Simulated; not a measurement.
Write the native input for the program that does the following.

- Task: band structure
- Functional: PBE
- Potentials or basis: JTH PAW
- Cutoff: 1290 eV (not typed: the program's choice for these potentials)
- k mesh: 9 × 9 × 9
- Occupations: fermi-dirac, width 0.05 eV
- Spin: no spin polarisation
- Path: [["G", "X", "S", "R", "A", "Z", "G", "Y", "X1", "A1", "T", "Y"], ["Z", "T"]]
- Points for each segment of the path: 14

Crystal: AlBW.

```xyz
6
Lattice="1.6008 -6.9530 0.0000 1.6008 6.9530 0.0000 0.0000 0.0000 3.1020" Properties=species:S:1:pos:R:3 pbc="T T T"
Al    1.6017   -2.7398    0.7489
Al    1.6019    2.7828    2.3290
B     1.6210   -0.5098    0.7971
B     1.5988    0.5148    2.3392
W     1.5561    5.6964    2.3620
W     1.6253   -5.7445    0.7298
```

One way to write it, as run:

input.yaml

```yaml
crystal:
  lattice:
    - [1.6008, -6.95295, 0.0]
    - [1.6008, 6.95295, 0.0]
    - [0.0, 0.0, 3.102]
  atoms:
    - { symbol: Al, position: [0.69730655, 0.30326303, 0.24143251] }
    - { symbol: Al, position: [0.30022332, 0.70045526, 0.75080495] }
    - { symbol: B, position: [0.54295574, 0.46963663, 0.25695196] }
    - { symbol: B, position: [0.46236735, 0.53640701, 0.75408976] }
    - { symbol: W, position: [0.07641173, 0.89569594, 0.76144357] }
    - { symbol: W, position: [0.92073531, 0.09454213, 0.23527725] }
hamiltonian:
  xc: pbe
  pseudopotentials: { kind: paw, source: jth }
kpoints:
  mp_grid: { grid: [9, 9, 9] }
  band_path:
    path:
      - [[0.0, 0.0, 0.0], [0.2632518328, 0.2632518328, 0.0], [0.0, 0.5, 0.0], [0.0, 0.5, 0.5], [0.2632518328, 0.2632518328, 0.5], [0.0, 0.0, 0.5], [0.0, 0.0, 0.0], [-0.5, 0.5, 0.0], [-0.2632518328, 0.7367481672, 0.0], [-0.2632518328, 0.7367481672, 0.5], [-0.5, 0.5, 0.5], [-0.5, 0.5, 0.0]]
      - [[0.0, 0.0, 0.5], [-0.5, 0.5, 0.5]]
    npoints: 14
scf:
  occupations: { method: fermi_dirac, width: 0.05 }
  n_extra_bands: 15
output:
  forces: true
  stress: true
  eigenvalues: true
  fatbands: false
```

Potentials or basis: JTH PAW.

Run with:

```console
$ dft run input.yaml --threads 2 --pin off --max-ram 5632MiB --backend cpu --events-out ev --progress --plain --runs-dir out
```

Results of the run:

| Item | Value |
| --- | --- |
| Pressure | 6.2 GPa |
| Largest force | 1.429 eV/Å |
| Band gap on the k mesh | none (metal or under the smearing width) |

Caveat: spin-orbit coupling is left out, which moves the levels of the heavy elements; forces of over 1 eV/Å show positions far from the minimum, so gaps and moduli don't describe the material at rest.

It took 5.9 min on 2 threads of Intel(R) Xeon(R) Platinum 8259CL CPU @ 2.50GHz (Skylake/Cascade Lake) (shared host), peak memory 3.4 GiB.
